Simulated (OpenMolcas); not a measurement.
# Cu⁴⁺ among point charges: CASSCF and CASPT2 levels and susceptibility

How does a field of 4 point charges split the states of Cu⁴⁺, and what χT follows?

Program: OpenMolcas 26.06. Level of theory: state-averaged CASSCF and CASPT2, spin-orbit coupling by RASSI with atomic mean-field integrals. These are calculated values, not measurements, unless marked.

## 1. What is computed

```
Species                           : Cu⁴⁺ (copper, Z = 29, 25 electrons)
Basis                             : ANO-RCC-VTZP [6s5p3d2f1g], 59 functions
Scalar Hamiltonian                : DKH2, point nucleus
Inactive shells                   : 1s 2s 2p 3s 3p
Active space                      : 7 electrons in 5 orbitals (3d)
Some configurations of this space : 3d7
Orbitals                          : optimised for each spin and parity, averaged over all roots
```

Outer shells as boxes (Hund's rule):

3d7
```
3d [↑↓][↑↓][↑ ][↑ ][↑ ]
```

The ion sits among 4 point charges of -2 e arranged as a tetrahedron (Td), 1.8 Å from the ion.

Each step is its own input file, run in one work folder so that later steps find the files of earlier ones. Labels, J, g values, rates, χT and fits are worked out afterwards by a script from the matrices that RASSI stores.

## 2. Basis and integrals

The input, a.inp:

```
&GATEWAY
Coord
1

Cu 0.0 0.0 0.0
Basis=ANO-RCC-VTZP
Group=NoSym
NoMove
AngMom=0.0 0.0 0.0
AMFI
XField
4 Angstrom 0
1.039230 1.039230 1.039230 -2.000000
1.039230 -1.039230 -1.039230 -2.000000
-1.039230 1.039230 -1.039230 -2.000000
-1.039230 -1.039230 1.039230 -2.000000
&SEWARD
```

Run with:

```
$ OMP_NUM_THREADS=1 MOLCAS_MEM=1689 MOLCAS_PROJECT=a pymolcas a.inp > a.log
```

The log of the run:

```text
Basis set label: CU.ANO-RCC...6S5P3D2F1G.

      Electronic valence basis set:
      ------------------
      Associated Effective Charge  29.000000 au
      Associated Actual Charge     29.000000 au
      Nuclear Model: Point charge

      Shell  nPrim  nBasis  Cartesian Spherical Contaminant
         s      21       6        X
         p      15       5        X
         d      10       3                 X
         f       6       2                 X
         g       4       1                 X
                  Relativistic Douglas-Kroll-Hess integrals:
                    - DKH order of Hamiltonian: 2
                    - DKH order of Properties : 0
                  Atomic mean-field integrals
```

## 3. CASSCF: quartets, 10 roots

The input, a.inp:

```
&RASSCF
FileOrb=start.orb
Symmetry=1
Spin=4
nActEl=7 0 0
Inactive=9
Ras2=5
CIRoot=10 10 1
SDav=10
CIMx=300
Iter=120 100
PrWF=0.3
OrbListing=Nothing
MaxOrb=0
>>> COPY $Project.JobIph JOB001
```

start.orb holds the contracted functions of the basis, ordered by shell, or the orbitals of the step before.

The log of the run:

```text
Wave function specifications:
      -----------------------------

      Number of closed shell electrons          18
      Number of electrons in active shells       7
      Max number of holes in RAS1 space          0
      Max nr of electrons in RAS3 space          0
      Number of inactive orbitals                9
      Number of active orbitals                  5
      Number of secondary orbitals              45
      Spin quantum number                      1.5
      State symmetry                             1
Orbital specifications:
      -----------------------

      Symmetry species                           1
                                                 a
      Frozen orbitals                            0
      Inactive orbitals                          9
      Active orbitals                            5
      RAS1 orbitals                              0
      RAS2 orbitals                              5
      RAS3 orbitals                              0
      Secondary orbitals                        45
      Deleted orbitals                           0
      Number of basis functions                 59
      Number of CSFs                            10
      Number of root(s) required                10
      Iter CI   SX   CI       RASSCF       Energy    max ROT     max BLB   max BLB  Level Ln srch  Step   QN
          iter iter root      energy       change     param      element    value   shift minimum  type update
 Nr of preliminary CI iterations:   1
      Total energies have been shifted. Add                -1000.00 au
        1   1   10    0  -657.30523342    0.00E+00  -1.92E-01*  13  30 1  1.03E+00*  0.00   0.00    SX    NO
        2   1   12    0  -658.20835382   -9.03E-01*  4.80E-02    7  21 1  4.76E-01*  0.00   0.00    SX    NO
        3   1   11    0  -658.30626081   -9.79E-02* -3.74E-02    9  23 1 -1.94E-01*  0.00   0.00    SX    NO
        4   1   12    0  -658.32476595   -1.85E-02*  2.22E-02    9  23 1  1.34E-01*  0.00   0.00    SX    NO
        5   1   11    0  -658.33150221   -6.74E-03*  8.56E-03    9  23 1 -8.33E-02*  0.00   0.61    QN   YES
        6   1    9    0  -658.33620988   -4.71E-03* -5.01E-04    7  21 1 -3.42E-03*  0.00   1.05    QN   YES
        7   1    6    0  -658.33621994   -1.01E-05* -5.08E-06    6  17 1 -7.66E-05   0.00   0.99    QN   YES
        8   1    4    0  -658.33621994   -2.29E-09  -6.84E-07    6  17 1 -1.06E-05   0.00   1.10    QN   YES
      Convergence after  8 iterations
        9   1    4    0  -658.33621994   -4.37E-11  -6.84E-07   14  31 1  2.13E-07   0.00   1.10    QN   YES
      Natural orbitals and occupation numbers for root  1
      sym 1:   1.000000   1.000000   2.000000   1.000000   2.000000
      Natural orbitals and occupation numbers for root  2
      sym 1:   1.763802   1.236198   1.236198   1.000000   1.763802
      Natural orbitals and occupation numbers for root  3
      sym 1:   1.631102   1.368898   1.368898   1.000000   1.631102
::    RASSCF root number  1 Total energy:  -1658.37424760
::    RASSCF root number  2 Total energy:  -1658.36978350
::    RASSCF root number  3 Total energy:  -1658.36978350
::    RASSCF root number  4 Total energy:  -1658.36978350
::    RASSCF root number  5 Total energy:  -1658.36622717
::    RASSCF root number  6 Total energy:  -1658.36622717
::    RASSCF root number  7 Total energy:  -1658.36622717
::    RASSCF root number  8 Total energy:  -1658.25997327
::    RASSCF root number  9 Total energy:  -1658.25997327
::    RASSCF root number 10 Total energy:  -1658.25997327
```

## 4. CASSCF: doublets, 40 roots

The input, a.inp:

```
&RASSCF
FileOrb=start.orb
Symmetry=1
Spin=2
nActEl=7 0 0
Inactive=9
Ras2=5
CIRoot=40 40 1
SDav=40
CIMx=300
Iter=120 100
PrWF=0.3
OrbListing=Nothing
MaxOrb=0
>>> COPY $Project.JobIph JOB002
```

The log of the run:

```text
Wave function specifications:
      -----------------------------

      Number of closed shell electrons          18
      Number of electrons in active shells       7
      Max number of holes in RAS1 space          0
      Max nr of electrons in RAS3 space          0
      Number of inactive orbitals                9
      Number of active orbitals                  5
      Number of secondary orbitals              45
      Spin quantum number                      0.5
      State symmetry                             1
Orbital specifications:
      -----------------------

      Symmetry species                           1
                                                 a
      Frozen orbitals                            0
      Inactive orbitals                          9
      Active orbitals                            5
      RAS1 orbitals                              0
      RAS2 orbitals                              5
      RAS3 orbitals                              0
      Secondary orbitals                        45
      Deleted orbitals                           0
      Number of basis functions                 59
      Number of CSFs                            40
      Number of root(s) required                40
      Iter CI   SX   CI       RASSCF       Energy    max ROT     max BLB   max BLB  Level Ln srch  Step   QN
          iter iter root      energy       change     param      element    value   shift minimum  type update
 Nr of preliminary CI iterations:   1
      Total energies have been shifted. Add                -1000.00 au
        1   1   10    0  -658.17744855    0.00E+00   4.51E-03   10  27 1 -1.60E-02*  0.00   0.00    SX    NO
        2   1    9    0  -658.17770194   -2.53E-04* -1.43E-03    9  21 1 -1.14E-02*  0.00   0.00    SX    NO
        3   1    9    0  -658.17773917   -3.72E-05* -1.02E-03    9  21 1  5.81E-03*  0.00   0.00    SX    NO
        4   1    8    0  -658.17775384   -1.47E-05* -6.48E-04    9  21 1 -4.01E-03*  0.00   0.00    SX    NO
        5   1    8    0  -658.17776001   -6.16E-06* -2.56E-04    9  21 1  2.57E-03*  0.00   0.61    QN   YES
        6   1    3    0  -658.17776449   -4.48E-06*  4.66E-07   10  32 1  3.16E-06   0.00   1.00    QN   YES
        7   1    2    0  -658.17776449   -1.61E-11  -4.75E-08    6  17 1  5.98E-07   0.00   1.06    QN   YES
      Convergence after  7 iterations
        8   1    2    0  -658.17776449    2.27E-12  -4.75E-08    6  17 1  1.58E-07   0.00   1.06    QN   YES
      Natural orbitals and occupation numbers for root  1
      sym 1:   1.307015   1.201693   1.516181   1.328250   1.646861
      Natural orbitals and occupation numbers for root  2
      sym 1:   1.229723   1.250957   1.646861   1.356279   1.516181
      Natural orbitals and occupation numbers for root  3
      sym 1:   1.333333   1.333333   1.500000   1.333333   1.500000
::    RASSCF root number  1 Total energy:  -1658.25904548
::    RASSCF root number  2 Total energy:  -1658.25904548
::    RASSCF root number  3 Total energy:  -1658.25895941
::    RASSCF root number  4 Total energy:  -1658.25891580
::    RASSCF root number  5 Total energy:  -1658.25891580
::    RASSCF root number  6 Total energy:  -1658.25891580
::    RASSCF root number  7 Total energy:  -1658.25763614
::    RASSCF root number  8 Total energy:  -1658.25763614
::    RASSCF root number  9 Total energy:  -1658.25763614
::    RASSCF root number 10 Total energy:  -1658.22464511
::    RASSCF root number 11 Total energy:  -1658.22464511
::    RASSCF root number 12 Total energy:  -1658.22464511
::    RASSCF root number 13 Total energy:  -1658.22294044
::    RASSCF root number 14 Total energy:  -1658.22294044
::    RASSCF root number 15 Total energy:  -1658.22294044
::    RASSCF root number 16 Total energy:  -1658.22098414
::    RASSCF root number 17 Total energy:  -1658.22098414
::    RASSCF root number 18 Total energy:  -1658.22085492
::    RASSCF root number 19 Total energy:  -1658.22085492
::    RASSCF root number 20 Total energy:  -1658.22085492
::    RASSCF root number 21 Total energy:  -1658.22038227
::    RASSCF root number 22 Total energy:  -1658.22038227
::    RASSCF root number 23 Total energy:  -1658.22038227
::    RASSCF root number 24 Total energy:  -1658.20914501
::    RASSCF root number 25 Total energy:  -1658.20914501
::    RASSCF root number 26 Total energy:  -1658.20914501
::    RASSCF root number 27 Total energy:  -1658.20800949
::    RASSCF root number 28 Total energy:  -1658.20800949
::    RASSCF root number 29 Total energy:  -1658.11429507
::    RASSCF root number 30 Total energy:  -1658.11372152
```

## 5. RASSI: spin-orbit coupling between the states

The input, a.inp:

```
&RASSI
NrOfJobIphs=2 10 40
1 2 3 4 5 6 7 8 9 10
1 2 3 4 5 6 7 8 9 10 11 12 13 14 15 16 17 18 19 20 21 22 23 24 25 26 27
28 29 30 31 32 33 34 35 36 37 38 39 40
IphNames
JOB001
JOB002
EJob
SpinOrbit
DIPRint=1.0
SOCoupling=1000.0
Subsets=2
Property=9
'ANGMOM' 1 'ANGMOM' 2 'ANGMOM' 3 'MLTPL  1' 1 'MLTPL  1' 2 'MLTPL  1' 3
'AMFI' 1 'AMFI' 2 'AMFI' 3
SOProperty=3
'ANGMOM' 1 'ANGMOM' 2 'ANGMOM' 3
```

Run with:

```
$ OMP_NUM_THREADS=1 MOLCAS_MEM=1689 MOLCAS_PROJECT=a pymolcas a.inp > a.log
```

The log of the run:

```text
SPIN-FREE ENERGIES:
  (Shifted by EMIN (a.u.) =      -1658.3742476012)

 SF State       Relative EMIN(au)   Rel lowest level(eV)    D:o, cm**(-1)      L_eff

     1             0.0000000000        0.0000000000              0.0000         3.0
     2             0.0044641043        0.1214744668            979.7576         3.0
     3             0.0044641043        0.1214744668            979.7576         3.0
     4             0.0044641043        0.1214744668            979.7576         3.0
     5             0.0080204263        0.2182469173           1760.2801         3.0
     6             0.0080204263        0.2182469173           1760.2801         3.0
     7             0.0080204263        0.2182469173           1760.2801         3.0
     8             0.1142743335        3.1095630265          25080.3172         1.0
     9             0.1142743335        3.1095630265          25080.3172         1.0
    10             0.1142743335        3.1095630265          25080.3172         1.0
    11             0.1152021243        3.1348095011          25283.9438         4.0
    12             0.1152021243        3.1348095011          25283.9438         4.0
    13             0.1152881896        3.1371514567          25302.8329         4.0
    14             0.1153317978        3.1383380961          25312.4038         4.0
    15             0.1153317978        3.1383380961          25312.4038         4.0
    16             0.1153317978        3.1383380961          25312.4038         4.0
    17             0.1166114566        3.1731593862          25593.2564         4.0
    18             0.1166114566        3.1731593862          25593.2564         4.0
    19             0.1166114566        3.1731593862          25593.2564         4.0
    20             0.1496024912        4.0708911712          32833.9516         4.0
    21             0.1496024912        4.0708911712          32833.9516         4.0
    22             0.1496024912        4.0708911712          32833.9516         4.0
    23             0.1513071660        4.1172777351          33208.0845         5.0
    24             0.1513071660        4.1172777351          33208.0845         5.0
    25             0.1513071660        4.1172777351          33208.0845         5.0
    26             0.1532634637        4.1705113084          33637.4422         4.9
    27             0.1532634637        4.1705113084          33637.4422         4.9
    28             0.1533926856        4.1740276165          33665.8031         4.4
    29             0.1533926856        4.1740276165          33665.8031         4.4
    30             0.1533926856        4.1740276165          33665.8031         4.4
    31             0.1538653302        4.1868889313          33769.5366         3.8
    32             0.1538653302        4.1868889313          33769.5366         3.8
    33             0.1538653302        4.1868889313          33769.5366         3.8
    34             0.1651025868        4.4926702609          36235.8294         2.1
    35             0.1651025868        4.4926702609          36235.8294         2.1
    36             0.1651025868        4.4926702609          36235.8294         2.1
    37             0.1662381138        4.5235695227          36485.0487         2.1
    38             0.1662381138        4.5235695227          36485.0487         2.1
    39             0.2599525331        7.0736687844          57052.9864         3.0
    40             0.2605260802        7.0892757951          57178.8654         3.0
Eigenvalues of complex Hamiltonian:
   -----------------------------------
  (Shifted by EMIN (a.u.) =      -1658.3742476012)

 SO State       Relative EMIN(au)   Rel lowest level(eV)    D:o, cm**(-1)     J-value

     1            -0.0046188014        0.0000000000              0.0000         3.7
     2            -0.0046188014        0.0000000000              0.0000         3.5
     3            -0.0046188014        0.0000000000              0.0000         3.4
     4            -0.0046188014        0.0000000000              0.0000         3.4
     5            -0.0012261544        0.0923186279            744.5999         3.1
     6            -0.0012261544        0.0923186279            744.5999         3.5
     7            -0.0012261544        0.0923186279            744.5999         4.0
     8            -0.0012261544        0.0923186279            744.5999         3.6
     9            -0.0001035407        0.1228665026            990.9852         3.5
    10            -0.0001035407        0.1228665026            990.9852         3.5
    11             0.0051207622        0.2650270282           2137.5871         2.5
    12             0.0051207622        0.2650270282           2137.5871         3.0
    13             0.0051207622        0.2650270282           2137.5871         2.6
    14             0.0051207622        0.2650270282           2137.5871         2.9
    15             0.0051592664        0.2660747785           2146.0378         2.7
    16             0.0051592664        0.2660747785           2146.0378         2.7
    17             0.0052672153        0.2690122195           2169.7299         2.8
    18             0.0052672153        0.2690122195           2169.7299         2.8
    19             0.0099078910        0.3952914381           3188.2405         1.8
    20             0.0099078910        0.3952914381           3188.2405         1.7
    21             0.0099078910        0.3952914381           3188.2405         2.3
    22             0.0099078910        0.3952914381           3188.2405         2.4
    23             0.0121367140        0.4559408018           3677.4106         2.0
    24             0.0121367140        0.4559408018           3677.4106         2.0
    25             0.0146770489        0.5250668366           4234.9496         1.2
    26             0.0146770489        0.5250668366           4234.9496         1.1
    27             0.0146770489        0.5250668366           4234.9496         1.4
    28             0.0146770489        0.5250668366           4234.9496         1.5
    29             0.1113300978        3.1551302803          25447.8419         3.6
    30             0.1113300978        3.1551302803          25447.8419         3.6
    31             0.1115443585        3.1609606120          25494.8667         3.2
    32             0.1115443585        3.1609606120          25494.8667         3.2
    33             0.1115443585        3.1609606120          25494.8667         2.8
    34             0.1115443585        3.1609606120          25494.8667         2.8
    35             0.1116976580        3.1651321038          25528.5121         2.0
    36             0.1116976580        3.1651321038          25528.5121         2.0
    37             0.1117760173        3.1672643685          25545.7099         2.8
    38             0.1117760173        3.1672643685          25545.7099         2.7
    39             0.1117760173        3.1672643685          25545.7099         2.7
    40             0.1117760173        3.1672643685          25545.7099         2.8
    41             0.1133692270        3.2106178128          25895.3790         3.4
Weights of the five most important spin-orbit-free states for each spin-orbit state.

 SO State  Total energy (au)           Spin-free states, spin, and weights
 -------------------------------------------------------------------------------------------------------
    1        -0.004619       1 1.5  0.6217    4 1.5  0.1851    3 1.5  0.0842    2 1.5  0.0677    6 1.5  0.0136
    2        -0.004619       1 1.5  0.6217    3 1.5  0.1649    2 1.5  0.1034    4 1.5  0.0686    7 1.5  0.0136
    3        -0.004619       1 1.5  0.6217    2 1.5  0.1401    4 1.5  0.1273    3 1.5  0.0696    5 1.5  0.0140
    4        -0.004619       1 1.5  0.6217    2 1.5  0.1381    3 1.5  0.1306    4 1.5  0.0683    7 1.5  0.0133
    5        -0.001226       4 1.5  0.3274    3 1.5  0.2004    7 1.5  0.1322    2 1.5  0.1269    6 1.5  0.1057
    6        -0.001226       4 1.5  0.3156    3 1.5  0.1700    2 1.5  0.1691    7 1.5  0.1371    6 1.5  0.1134
    7        -0.001226       2 1.5  0.3079    3 1.5  0.2415    5 1.5  0.1334    6 1.5  0.1130    4 1.5  0.1054
    8        -0.001226       2 1.5  0.2691    3 1.5  0.2611    5 1.5  0.1285    4 1.5  0.1245    6 1.5  0.1209
    9        -0.000104       7 1.5  0.2013    5 1.5  0.2013    6 1.5  0.2013    3 1.5  0.1308    4 1.5  0.1308
   10        -0.000104       5 1.5  0.2013    7 1.5  0.2013    6 1.5  0.2013    3 1.5  0.1308    4 1.5  0.1308
   11         0.005121       1 1.5  0.2641    5 1.5  0.2318    7 1.5  0.2092    3 1.5  0.0980    2 1.5  0.0808
   12         0.005121       6 1.5  0.2715    1 1.5  0.2641    7 1.5  0.1156    5 1.5  0.1018    4 1.5  0.0986
```

These steps: 9.5 s of run time, 1 thread of Arm Neoverse V2, shared host.

Spin-free states, with their symmetry labels:

| state | degeneracy | E (cm-1) | free-ion L (%) |
| --- | --- | --- | --- |
| 4A2 | 1 | 0 | F (100) |
| 4T2 | 3 | 980 | F (100) |
| 4T1 | 3 | 1760 | F (100) |
| 4T1 | 3 | 25080 | P (100) |
| 2E | 2 | 25284 | G (98) |
| 2A1 | 1 | 25303 | G (100) |
| 2T1 | 3 | 25312 | G (99) |
| 2T2 | 3 | 25593 | G (100) |
| 2T1 | 3 | 32834 | H (63) |
| 2T2 | 3 | 33208 | H (98) |
| 2E | 2 | 33637 | H (97) |
| 2T1 | 3 | 33666 | H (78) |
| 2T1 | 3 | 33770 | H (58) |
| 2T2 | 3 | 36236 | D (98) |
| 2E | 2 | 36485 | D (97) |
| 2A2 | 1 | 57053 | F (100) |
| 2T2 | 3 | 57179 | F (100) |
| 2T1 | 3 | 57303 | F (100) |
| 2E | 2 | 89249 | D (100) |
| 2T2 | 3 | 89318 | D (100) |

With spin-orbit coupling:

| E (cm-1) | Degeneracy | Label | 2S+1 | g |
| --- | --- | --- | --- | --- |
| 0.0 | 4 | Γ8 | 4 |  |
| 744.6 | 4 | Γ8 | 4 |  |
| 991.0 | 2 | Γ6 | 4 | 3.89 3.89 3.89 |
| 2138 | 4 | Γ8 | 4 |  |
| 2146 | 2 | Γ7 | 4 | 3.99 3.99 3.99 |
| 2170 | 2 | Γ6 | 4 | 1.89 1.89 1.89 |
| 3188 | 4 | Γ8 | 4 |  |
| 3677 | 2 | Γ7 | 4 | 1.99 1.99 1.99 |
| 4235 | 4 | Γ8 | 4 |  |
| 25448 | 2 | Γ6 | 2 | 3.98 3.98 3.98 |
| 25495 | 4 | Γ8 | 2 |  |
| 25529 | 2 | Γ7 | 4 | 2.66 2.66 2.66 |
| 25546 | 4 | Γ8 | 4 |  |
| 25895 | 4 | Γ8 | 2 |  |
| 25951 | 4 | Γ8 | 4 |  |
| 26731 | 2 | Γ6 | 4 | 2.58 2.58 2.58 |
| 27063 | 2 | Γ6 | 2 | 1.96 1.96 1.96 |
| 27085 | 4 | Γ8 | 2 |  |
| 27325 | 2 | Γ7 | 2 | 2.65 2.65 2.65 |
| 33271 | 4 | Γ8 | 2 |  |
| 33730 | 2 | Γ7 | 2 | 3.96 3.96 3.96 |
| 34005 | 4 | Γ8 | 2 |  |
| 34150 | 4 | Γ8 | 2 |  |
| 34181 | 2 | Γ6 | 2 | 3.72 3.72 3.72 |

Principal g values are given for doublets only; a zero marks a field direction without first-order Zeeman splitting.

Powder χT (cm³ K/mol): 4.10 at 2 K, 4.10 at 5 K, 4.11 at 10 K, 4.14 at 20 K, 4.20 at 50 K, 4.32 at 100 K, 4.43 at 150 K, 4.54 at 200 K, 4.64 at 250 K, 4.73 at 300 K.

A ligand-field fit to the states below 45000 cm-1 gives 10Dq = -942 cm-1, B = 1592 cm-1 and C = 5965 cm-1 (C/B = 3.75), with a deviation of 20 cm-1.

Orbitals of the lowest block (energies include the constant potential of the surroundings):

| shell | space | energy (hartree) | mean occupation | ⟨r²⟩ (bohr²) |
| --- | --- | --- | --- | --- |
| 1s | inactive | -332.7713 | 2.000 | 0.00362 |
| 2s | inactive | -42.0337 | 2.000 | 0.0646 |
| 2p | inactive | -36.1731 | 6.000 | 0.0520 |
| 3s | inactive | -5.3975 | 2.000 | 0.562 |
| 3p | inactive | -3.5586 | 6.000 | 0.621 |
| 3d | RAS2 |  | 7.000 | 0.798 |

[end of part 1 of 2]
